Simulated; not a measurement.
Nudged elastic band run: Ca4GeH4F8

Input file:

```yaml
crystal:
  lattice:
    - [5.4625, 0.0, 0.0]
    - [0.0, 5.4625, 0.0]
    - [0.0, 0.0, 16.096875]
  atoms:
    - { symbol: Ca, position: [0.0, 0.0, 0.0621239] }
    - { symbol: F, position: [0.21016819, 0.85285357, 0.29493297] }
    - { symbol: F, position: [0.37493692, 0.32395491, 0.18192927] }
    - { symbol: Ca, position: [0.04429284, 0.53444834, 0.23283122] }
    - { symbol: F, position: [0.14623995, 0.36745779, 0.01450021] }
    - { symbol: F, position: [0.30712266, 0.80607277, 0.1238348] }
    - { symbol: Ca, position: [0.54380181, -0.03413715, 0.23347635] }
    - { symbol: F, position: [0.80736923, 0.69343547, 0.12328998] }
    - { symbol: F, position: [0.64614031, 0.13259041, 0.01447565] }
    - { symbol: Ca, position: [0.5, 0.5, 0.0621239] }
    - { symbol: F, position: [0.87450941, 0.17532735, 0.18181184] }
    - { symbol: F, position: [0.71047298, 0.64647326, 0.29415651] }
    - { symbol: Ge, position: [0.9262977, 0.21341129, 0.44036086] }
    - { symbol: H, position: [0.70668756, 0.12971501, 0.38787751] }
    - { symbol: H, position: [1.0406505, -0.00726145, 0.48435831] }
    - { symbol: H, position: [1.12013218, 0.33397842, 0.38428913] }
    - { symbol: H, position: [0.83694744, 0.40395755, 0.50353354] }
basis:
  ecutwfc: 420.0
kpoints:
  mp_grid: { grid: [3, 3, 1] }
hamiltonian:
  xc: pbe
  pseudopotentials: { kind: paw, paw: { folder: soft_1 } }
scf:
  occupations: { method: gaussian, width: 0.05 }
  lower_state_search: "off"
neb:
  images: 3
  f_tol: 0.03
  initial_path: linear
  max_iterations: 80
  optimiser: fire
  spring: 1.0
  constraints: [{ sites: [0, 9] }]
  final_atoms:
    - { symbol: Ca, position: [0.0, 0.0, 0.06212386] }
    - { symbol: F, position: [0.19466474, 0.65371802, 0.29779346] }
    - { symbol: F, position: [0.01734927, 0.16146798, 0.19331365] }
    - { symbol: Ca, position: [-0.14060819, 0.51513283, 0.24628363] }
    - { symbol: F, position: [0.1662343, 0.34647281, 0.01270146] }
    - { symbol: F, position: [0.34196729, 0.83765581, 0.1142388] }
    - { symbol: Ca, position: [0.35941194, -0.01616593, 0.2449782] }
    - { symbol: F, position: [0.84046057, 0.66453305, 0.11554609] }
    - { symbol: F, position: [0.66716389, 0.15519825, 0.0120589] }
    - { symbol: Ca, position: [0.5, 0.5, 0.06212386] }
    - { symbol: F, position: [0.51759241, 0.33800392, 0.19339464] }
    - { symbol: F, position: [0.69300923, 0.8468342, 0.29939153] }
    - { symbol: Ge, position: [0.77068208, 0.16189848, 0.46138259] }
    - { symbol: H, position: [0.5037449, 0.18469411, 0.4323939] }
    - { symbol: H, position: [0.83884589, -0.10412648, 0.47909766] }
    - { symbol: H, position: [0.93985878, 0.26527941, 0.39323666] }
    - { symbol: H, position: [0.80630766, 0.3210357, 0.53909758] }
  order_check: true
```

Launched with:

```bash
$ dft run input.yaml --threads 2 --pin off --max-ram 5120MiB --backend cpu --events-out ev --progress --plain --runs-dir out
```

Output, in part (warnings, iteration lines):

```
NEB end point (image 0): max|allowed force component| = 1.942e-2 eV/Å (the criterion of neb.relax_end_points is 1.000e-2)
NEB end point (image 4): max|allowed force component| = 2.327e-2 eV/Å (the criterion of neb.relax_end_points is 1.000e-2)
NEB iter   1: max|band force component| = 8.993e-1 eV/Å  barrier→ = 0.9349 eV  barrier← = 0.7829 eV  Δτ_max = 0.0142 Å  (50 SCF iters)
NEB iter   2: max|band force component| = 7.127e-1 eV/Å  barrier→ = 0.8494 eV  barrier← = 0.6973 eV  Δτ_max = 0.0237 Å  (18 SCF iters)
NEB iter   3: max|band force component| = 4.703e-1 eV/Å  barrier→ = 0.7607 eV  barrier← = 0.6087 eV  CI = image 2  Δτ_max = 0.0296 Å  (19 SCF iters)
NEB iter   4: max|band force component| = 4.628e-1 eV/Å  barrier→ = 0.7202 eV  barrier← = 0.5681 eV  CI = image 2  Δτ_max = 0.0296 Å  (21 SCF iters)
NEB iter   5: max|band force component| = 5.726e-1 eV/Å  barrier→ = 0.7058 eV  barrier← = 0.5537 eV  CI = image 2  Δτ_max = 0.0025 Å  (21 SCF iters)
NEB iter   6: max|band force component| = 5.291e-1 eV/Å  barrier→ = 0.6994 eV  barrier← = 0.5473 eV  CI = image 2  Δτ_max = 0.0048 Å  (14 SCF iters)
NEB iter   7: max|band force component| = 4.464e-1 eV/Å  barrier→ = 0.6884 eV  barrier← = 0.5364 eV  CI = image 2  Δτ_max = 0.0066 Å  (14 SCF iters)
NEB iter   8: max|band force component| = 3.322e-1 eV/Å  barrier→ = 0.6757 eV  barrier← = 0.5236 eV  CI = image 2  Δτ_max = 0.0079 Å  (15 SCF iters)
[... lines left out ...]
```

The run converged. By the program's own check the climbing image is of a kind that is not told: the force calls were inconclusive, a negative curvature could not be distinguished from the path's own, the only one lies far off the path, or fixed occupations may fill a level only in part (lowest curvatures found: -0.26 and 0.00 eV/Å²). Limits of this set-up: thin slab, slab without dipole correction, no dispersion correction for a molecule that may bind weakly.

Final band (atoms are numbered from 1 in the order of the input):

```
image  path coordinate (Å)  energy (eV)  Ca1–F11 (Å)  F3–Ca10 (Å)  Ca1–F3 (Å)
    0                 0.00         0.00         2.26         2.26        3.32
    1                 1.50         0.16         2.43         2.43        2.88
    2                 3.03         0.42         3.12         3.11        2.31
    3                 4.34         0.29         3.50         3.49        2.30
    4                 5.62         0.15         3.85         3.85        2.29
```

Run time: 20 min on 2 threads of Arm Neoverse V2, with other jobs on the host, peak memory 1.3 GiB.
